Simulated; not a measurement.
**SbNH4: single points with varied inputs**

Aim: run SbNH4 under a spread of inputs, and see what each costs and gives.

The runs use an electronic-structure code, Gaussian basis; the settings change from run to run.

## (1) The relaxed structure

The geometry comes from an earlier relaxation with PBE0-D4 in a triple-zeta def2 set; it is a stationary point. Sb takes a core potential in def2 sets; no spin-orbit term is included.

SMILES `[NH2][SbH2]`, 6 atoms, charge 0, spin multiplicity 1.

Atoms are counted from 1 here; the program's logs count them from 0.

Bond lengths: N1–Sb2 2.036 Å, N1–H3 1.012 Å, N1–H4 1.012 Å, Sb2–H5 1.724 Å, Sb2–H6 1.710 Å. Angles: Sb2–N1–H3 114.0°, Sb2–N1–H4 111.2°, H3–N1–H4 108.1°, N1–Sb2–H5 99.5°, N1–Sb2–H6 93.5°, H5–Sb2–H6 90.2°.

## (2) B2GP-PLYP/def2-TZVPD

Options: atoms shaken by 0.03 Å.

in.yaml

```yaml
crystal:
  periodic: [false, false, false]
  atoms:
    - {symbol: N, position_ang: [-0.049751, -1.015276, 0.365111]}
    - {symbol: Sb, position_ang: [0.570135, 0.906848, 0.374240]}
    - {symbol: H, position_ang: [-0.721134, -1.182212, -0.353020]}
    - {symbol: H, position_ang: [0.784441, -1.681923, 0.318186]}
    - {symbol: H, position_ang: [0.453697, 1.272280, -1.343348]}
    - {symbol: H, position_ang: [-0.901232, 1.610845, 0.686278]}
basis:
  gaussian: {orbitals: def2-TZVPD}
hamiltonian: {xc: {name: B2GP-PLYP}}
output: {forces: true}
```

Started as:

```sh
$ dft run in.yaml --threads 2 --pin off --events-out ev --progress --plain --max-ram 4352MiB
```

What it wrote:

```text
Functional definition: B2GP-PLYP
  name "B2GP-PLYP"
  cite "Karton, Tarnopolsky, Lamère, Schatz & Martin, J. Phys. Chem. A 112, 12868 (2008) doi:10.1021/jp801805p"
  cite "Becke, Phys. Rev. A 38, 3098 (1988) doi:10.1103/PhysRevA.38.3098"
  cite "Lee, Yang & Parr, Phys. Rev. B 37, 785 (1988) doi:10.1103/PhysRevB.37.785"
  parameter a = 0.65
  parameter c = 0.36
  exchange = (1 - a)*b88_x + a*exact_x
  correlation = (1 - c)*lyp_c + c*(mp2_os + mp2_ss)
1053 factors; integrals over basis functions are off by at most 1.0e-3 eV
mean field evaluation 1: about -8074.1195 eV, gradient 4.3e1 eV
mean field evaluation 2: about -8074.1348 eV, gradient 4.3e1 eV
mean field evaluation 4: about -8077.6888 eV, gradient 3.2e0 eV
mean field evaluation 8: about -8077.7148 eV, gradient 5.1e-2 eV
mean field evaluation 16: about -8077.7149 eV, gradient 2.2e-5 eV
mean field -8077.71486382 eV, -296.8505459736 hartree, gradient 1.9e-6 eV, S^2 0.000000; 0 other end points of the search recorded, 0 dependent functions left out
5 core orbitals not correlated: weight in the atoms' cores, before any rotation towards them, 1.000 or more for the frozen orbitals, at most 0.000 for the correlated occupied ones
reference -8077.71497517 eV, -296.8505500658 hartree; 12, 12 occupied and 112, 112 virtual orbitals, 1053 factors
second order -17.75506280 eV of doubles, -0.00000000 eV of singles
the calculation of the forces begins
Total energy: -8084.10679778 eV, -297.0854452140 hartree
Atom 0 at    -0.049751    -1.015276     0.365111 Å, force     1.759114    -0.989660     0.587619 eV/Å
Atom 1 at     0.570135     0.906848     0.374240 Å, force     1.069707     0.306855    -0.560233 eV/Å
Atom 2 at    -0.721134    -1.182212    -0.353020 Å, force    -0.213623    -0.559167    -0.499246 eV/Å
Atom 3 at     0.784441    -1.681923     0.318186 Å, force    -1.896277     1.271091    -0.164465 eV/Å
Atom 4 at     0.453697     1.272280    -1.343348 Å, force    -0.050257    -0.122367     0.601047 eV/Å
Atom 5 at    -0.901232     1.610845     0.686278 Å, force    -0.668663     0.093248     0.035278 eV/Å
Dipole moment:     0.082041    -0.065547    -0.136997 e Å
```

It took 6 s on 2 threads of Intel Xeon Platinum 8488C, shared host; peak memory 0.47 GiB.

Largest force 2.289 eV/Å, dipole 0.83 D.

## (3) CCSD(T)/def2-mTZVPP

in.yaml

```yaml
crystal:
  periodic: [false, false, false]
  atoms:
    - {symbol: N, position_ang: [-0.061587, -0.994719, 0.364027]}
    - {symbol: Sb, position_ang: [0.632717, 0.919303, 0.335397]}
    - {symbol: H, position_ang: [-0.745015, -1.194895, -0.354421]}
    - {symbol: H, position_ang: [0.695694, -1.659231, 0.270756]}
    - {symbol: H, position_ang: [0.422740, 1.273762, -1.338326]}
    - {symbol: H, position_ang: [-0.902349, 1.591880, 0.676466]}
basis:
  gaussian: {orbitals: def2-mTZVPP}
hamiltonian: {xc: {name: HF}}
correlation: {method: ccsd_t}
```

The command is unchanged.

What it wrote:

```text
Functional definition: HF
  name "HF"
  cite "Fock, Z. Phys. 61, 126 (1930) doi:10.1007/BF01340294"
  parent pbe
  exchange = exact_x
  correlation = 0
819 factors; integrals over basis functions are off by at most 1.1e-3 eV
mean field evaluation 1: about -8053.4658 eV, gradient 3.0e1 eV
mean field evaluation 2: about -8053.5226 eV, gradient 3.0e1 eV
mean field evaluation 4: about -8055.4171 eV, gradient 2.3e0 eV
mean field evaluation 8: about -8055.4419 eV, gradient 9.9e-2 eV
mean field evaluation 16: about -8054.6211 eV, gradient 1.9e1 eV
mean field -8055.44204178 eV, -296.0320348607 hartree, gradient 2.8e-6 eV, S^2 0.000000; 0 other end points of the search recorded, 0 dependent functions left out
5 core orbitals not correlated: weight in the atoms' cores, before any rotation towards them, 1.000 or more for the frozen orbitals, at most 0.000 for the correlated occupied ones
reference -8055.44204178 eV, -296.0320348607 hartree; 12, 12 occupied and 63, 63 virtual orbitals, 819 factors
second order -9.85825205 eV of doubles, -0.00000000 eV of singles
cycle   1  -10.19442053 eV  change   -3.4e-1 eV  update   7.9e-2
cycle   2  -10.52050133 eV  change   -3.3e-1 eV  update   2.6e-2
cycle   3  -10.57440244 eV  change   -5.4e-2 eV  update   1.2e-2
cycle   4  -10.57020564 eV  change    4.2e-3 eV  update   3.4e-3
cycle   5  -10.57073434 eV  change   -5.3e-4 eV  update   1.4e-3
cycle   6  -10.57055318 eV  change    1.8e-4 eV  update   4.8e-4
cycle   7  -10.57038915 eV  change    1.6e-4 eV  update   1.9e-4
cycle   8  -10.57044679 eV  change   -5.8e-5 eV  update   7.6e-5
cycle   9  -10.57044644 eV  change    3.5e-7 eV  update   2.8e-5
perturbative correction -0.36059693 eV, -0.0132516928 hartree
Total energy: -8066.37308515 eV, -296.4337432954 hartree
```

Run time: 2.8 s. Hardware: 2 threads of Intel Xeon Platinum 8488C, shared host.

T1 0.011.

## (4) revPBE0/def2-mTZVPP

Options: atoms shaken by 0.15 Å, D3(BJ) dispersion.

in.yaml

```yaml
crystal:
  periodic: [false, false, false]
  atoms:
    - {symbol: N, position_ang: [0.093982, -1.007534, 0.354622]}
    - {symbol: Sb, position_ang: [0.567594, 1.016285, 0.465124]}
    - {symbol: H, position_ang: [-0.951678, -1.136788, -0.259165]}
    - {symbol: H, position_ang: [0.247541, -1.828084, 0.403819]}
    - {symbol: H, position_ang: [0.456264, 1.170953, -1.252551]}
    - {symbol: H, position_ang: [-0.686579, 1.597095, 0.477264]}
basis:
  gaussian: {orbitals: def2-mTZVPP}
hamiltonian: {xc: {name: revPBE0}, dispersion: d3bj}
output: {forces: true}
```

The command is unchanged.

What it wrote:

```text
Functional definition: revPBE0
  name "revPBE0"
  cite "Zhang & Yang, Phys. Rev. Lett. 80, 890 (1998) doi:10.1103/PhysRevLett.80.890"
  cite "Adamo & Barone, J. Chem. Phys. 110, 6158 (1999) doi:10.1063/1.478522"
  cite "Perdew, Burke & Ernzerhof, Phys. Rev. Lett. 77, 3865 (1996) doi:10.1103/PhysRevLett.77.3865"
  parameter a = 0.25
  parameter kappa = 1.245
  parameter beta = 0.06672455060314922
  exchange = (1 - a)*pbe_x(kappa = kappa, mu = beta*pi^2/3) + a*exact_x
  correlation = pbe_c(beta = beta)
819 factors; integrals over basis functions are off by at most 1.0e-3 eV
mean field evaluation 1: about -8082.5489 eV, gradient 6.0e1 eV
mean field evaluation 2: about -8047.3764 eV, gradient 1.2e2 eV
mean field evaluation 4: about -8089.6147 eV, gradient 3.1e0 eV
mean field evaluation 8: about -8089.7164 eV, gradient 2.0e-1 eV
mean field evaluation 16: about -8089.7165 eV, gradient 4.6e-5 eV
mean field -8089.71649474 eV, -297.2915977748 hartree, gradient 4.6e-5 eV, S^2 0.000000; 0 other end points of the search recorded, 0 dependent functions left out
the calculation of the forces begins
reference -8089.71652888 eV, -297.2915990297 hartree; 17, 17 occupied and 63, 63 virtual orbitals, 819 factors
Total energy: -8089.92783392 eV, -297.2993643465 hartree
Atom 0 at     0.093982    -1.007534     0.354622 Å, force    -8.810906    13.929280    -3.899926 eV/Å
Atom 1 at     0.567594     1.016285     0.465124 Å, force     9.470321    -5.207703    -0.660165 eV/Å
Atom 2 at    -0.951678    -1.136788    -0.259165 Å, force     3.971800     0.983565     2.335043 eV/Å
Atom 3 at     0.247541    -1.828084     0.403819 Å, force     4.301574   -13.481044     1.712478 eV/Å
Atom 4 at     0.456264     1.170953    -1.252551 Å, force     0.332635     0.198803     0.035693 eV/Å
Atom 5 at    -0.686579     1.597095     0.477264 Å, force    -9.265423     3.577099     0.476877 eV/Å
Dipole moment:    -0.172181     0.113615    -0.010319 e Å
```

Run time: 1.4 s. Hardware: 2 threads of Intel Xeon Platinum 8488C, shared host.

Largest force 16.937 eV/Å, dipole 0.99 D.

## (5) SPW92/def2-mTZVPP

This run has charge +1, multiplicity 2.

in.yaml

```yaml
crystal:
  periodic: [false, false, false]
  atoms:
    - {symbol: N, position_ang: [-0.061587, -0.994719, 0.364027]}
    - {symbol: Sb, position_ang: [0.632717, 0.919303, 0.335397]}
    - {symbol: H, position_ang: [-0.745015, -1.194895, -0.354421]}
    - {symbol: H, position_ang: [0.695694, -1.659231, 0.270756]}
    - {symbol: H, position_ang: [0.422740, 1.273762, -1.338326]}
    - {symbol: H, position_ang: [-0.902349, 1.591880, 0.676466]}
basis:
  gaussian: {orbitals: def2-mTZVPP}
total_charge: 1
magnetization: {spin_polarized: true, initial_magnetization: 1}
hamiltonian: {xc: {name: SPW92}}
output: {forces: true}
```

Launched as before.

What it wrote:

```text
Functional definition: SPW92
  name "SPW92"
  cite "Dirac, Proc. Camb. Phil. Soc. 26, 376 (1930) doi:10.1017/S0305004100016108"
  cite "Slater, Phys. Rev. 81, 385 (1951) doi:10.1103/PhysRev.81.385"
  cite "Perdew & Wang, Phys. Rev. B 45, 13244 (1992) doi:10.1103/PhysRevB.45.13244"
  exchange = slater_x
  correlation = pw_c
758 factors; their error is unknown
mean field evaluation 1: about -8037.0286 eV, gradient 7.7e1 eV
mean field evaluation 2: about -7889.8282 eV, gradient 1.3e2 eV
mean field evaluation 4: about -8055.9231 eV, gradient 2.5e1 eV
mean field evaluation 8: about -8059.4146 eV, gradient 1.1e1 eV
mean field evaluation 16: about -8060.3358 eV, gradient 1.5e-5 eV
mean field evaluation 32: about -8060.3105 eV, gradient 1.5e-5 eV
mean field -8060.33575115 eV, -296.2118753629 hartree, gradient 1.5e-5 eV, S^2 0.752723; 4 other end points of the search recorded, 0 dependent functions left out
the calculation of the forces begins
reference -8060.33578454 eV, -296.2118765899 hartree; 17, 16 occupied and 63, 64 virtual orbitals, 758 factors
Total energy: -8060.33578454 eV, -296.2118765899 hartree
Atom 0 at    -0.061587    -0.994719     0.364027 Å, force     0.233581     0.321075     0.191007 eV/Å
Atom 1 at     0.632717     0.919303     0.335397 Å, force    -0.168831     0.704764    -0.402353 eV/Å
Atom 2 at    -0.745015    -1.194895    -0.354421 Å, force    -0.480901    -0.180175    -0.894515 eV/Å
Atom 3 at     0.695694    -1.659231     0.270756 Å, force     0.414120    -1.057423     0.550465 eV/Å
Atom 4 at     0.422740     1.273762    -1.338326 Å, force    -0.002372    -0.097889     0.026596 eV/Å
Atom 5 at    -0.902349     1.591880     0.676466 Å, force     0.004403     0.309648     0.528800 eV/Å
Dipole moment:    -0.114044    -0.362491    -0.196281 e Å
```

It took 1.4 s on 2 threads of Intel Xeon Platinum 8488C, shared host.

Largest force 1.262 eV/Å, ⟨S²⟩ 0.753.

## (6) LC-wPBE/def2-TZVPP

This run has atoms shaken by 0.08 Å.

in.yaml

```yaml
crystal:
  periodic: [false, false, false]
  atoms:
    - {symbol: N, position_ang: [-0.104037, -1.001754, 0.282564]}
    - {symbol: Sb, position_ang: [0.638956, 1.116410, 0.302417]}
    - {symbol: H, position_ang: [-0.681446, -1.304857, -0.270088]}
    - {symbol: H, position_ang: [0.744568, -1.656486, 0.094446]}
    - {symbol: H, position_ang: [0.475879, 1.262383, -1.175312]}
    - {symbol: H, position_ang: [-0.855380, 1.655377, 0.730586]}
basis:
  gaussian: {orbitals: def2-TZVPP}
hamiltonian: {xc: {name: LC-wPBE}}
output: {forces: true}
```

The command is unchanged.

What it wrote:

```text
Functional definition: LC-wPBE
  name "LC-wPBE"
  cite "Vydrov & Scuseria, J. Chem. Phys. 125, 234109 (2006) doi:10.1063/1.2409292"
  cite "Heyd & Scuseria, J. Chem. Phys. 120, 7274 (2004) doi:10.1063/1.1668634"
  cite "Ernzerhof & Perdew, J. Chem. Phys. 109, 3313 (1998) doi:10.1063/1.476928"
  cite "Perdew, Burke & Ernzerhof, Phys. Rev. Lett. 77, 3865 (1996) doi:10.1103/PhysRevLett.77.3865"
  parent pbe
  parameter omega = 0.4/bohr
  exchange = pbe_x_sr(omega) + exact_x_lr(omega)
  correlation = pbe_c
774 factors; their error is unknown
263 factors; integrals over basis functions are off by at most 2.4e-5 eV
mean field evaluation 1: about -8085.8371 eV, gradient 5.4e1 eV
mean field evaluation 2: about -8083.6439 eV, gradient 6.1e1 eV
mean field evaluation 4: about -8091.3814 eV, gradient 1.3e0 eV
mean field evaluation 8: about -8091.3702 eV, gradient 3.8e-1 eV
mean field evaluation 16: about -8091.3704 eV, gradient 6.6e-5 eV
mean field -8091.37044705 eV, -297.3523794012 hartree, gradient 6.6e-5 eV, S^2 0.000000; 0 other end points of the search recorded, 0 dependent functions left out
the calculation of the forces begins
reference -8091.37044705 eV, -297.3523794014 hartree; 17, 17 occupied and 120, 120 virtual orbitals, 774 factors
Total energy: -8091.37044705 eV, -297.3523794014 hartree
Atom 0 at    -0.104037    -1.001754     0.282564 Å, force    11.467268     3.886218     7.494451 eV/Å
Atom 1 at     0.638956     1.116410     0.302417 Å, force     0.180208    -3.702819     4.259193 eV/Å
Atom 2 at    -0.681446    -1.304857    -0.270088 Å, force    -8.483829    -3.206380    -7.900807 eV/Å
Atom 3 at     0.744568    -1.656486     0.094446 Å, force    -1.820739     1.832021     0.805716 eV/Å
Atom 4 at     0.475879     1.262383    -1.175312 Å, force    -0.652243     0.806195    -4.683012 eV/Å
Atom 5 at    -0.855380     1.655377     0.730586 Å, force    -0.690667     0.384765     0.024460 eV/Å
Dipole moment:     0.147483     0.228415    -0.282839 e Å
```

Run time: 1.8 s. Hardware: 2 threads of Intel Xeon Platinum 8488C, shared host.

Largest force 14.240 eV/Å, dipole 1.88 D.

[end of part 1 of 2]
